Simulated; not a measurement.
YHg2: convergence with ecutrho ratio

Input of the first run (ecutrho ratio 4); the others differ in this setting and in those tied to it:

Contents of input.yaml:

```yaml
crystal:
  lattice:
    - [4.771, 0.0, 0.0]
    - [-2.3855, 4.1318072015, 0.0]
    - [0.0, 0.0, 3.536]
  atoms:
    - { symbol: Hg, position: [0.666728, 0.330704, 0.500694] }
    - { symbol: Hg, position: [0.3327, 0.677174, 0.513949] }
    - { symbol: "Y", position: [-0.000912, 0.003527, 0.004395] }
hamiltonian:
  xc: r2scan
  pseudopotentials: { kind: nc, accuracy: standard }
kpoints:
  mp_grid: { grid: [5, 5, 6] }
scf:
  occupations: { method: gaussian, width: 0.1 }
output:
  forces: true
  stress: true
  eigenvalues: true
basis:
  ecutrho_ratio: 4
```

Potentials or basis: PseudoDojo standard (PBE files).

Command:

```bash
$ dft run input.yaml --threads 2 --pin off --max-ram 5632MiB --backend cpu --events-out ev --progress --plain --runs-dir out
```

The cell isn't the ideal one: atoms moved at random, drawn with an rms of 0.05 Å.

Hardware: 2 threads of Arm Neoverse V1 (shared host).

| ecutrho ratio | energy less the tightest run, at zero smearing (meV/atom) | SCF cycles | CPU time (s) | peak memory (GiB) |
| --- | --- | --- | --- | --- |
| 4 | 0.00 | 10 | 110 | 0.79 |
| 5 | 0.00 | 10 | 120 | 0.97 |
| 6 | 0.00 | 10 | 120 | 0.98 |
| 8 | 0.00 | 10 | 130 | 1.4 |
| 10 | 0.00 | 10 | 150 | 1.8 |
| 12 | 0.00 | 10 | 160 | 2.2 |

Against the tightest run, the energy stays within 1 meV/atom from 4 on. The tightest run that finished is the yardstick and may itself not be fully converged.

Caveat, for the tightest run too: the meta-GGA runs on potentials made for a GGA. The run has no spin-orbit coupling, so splittings on Hg are missing.
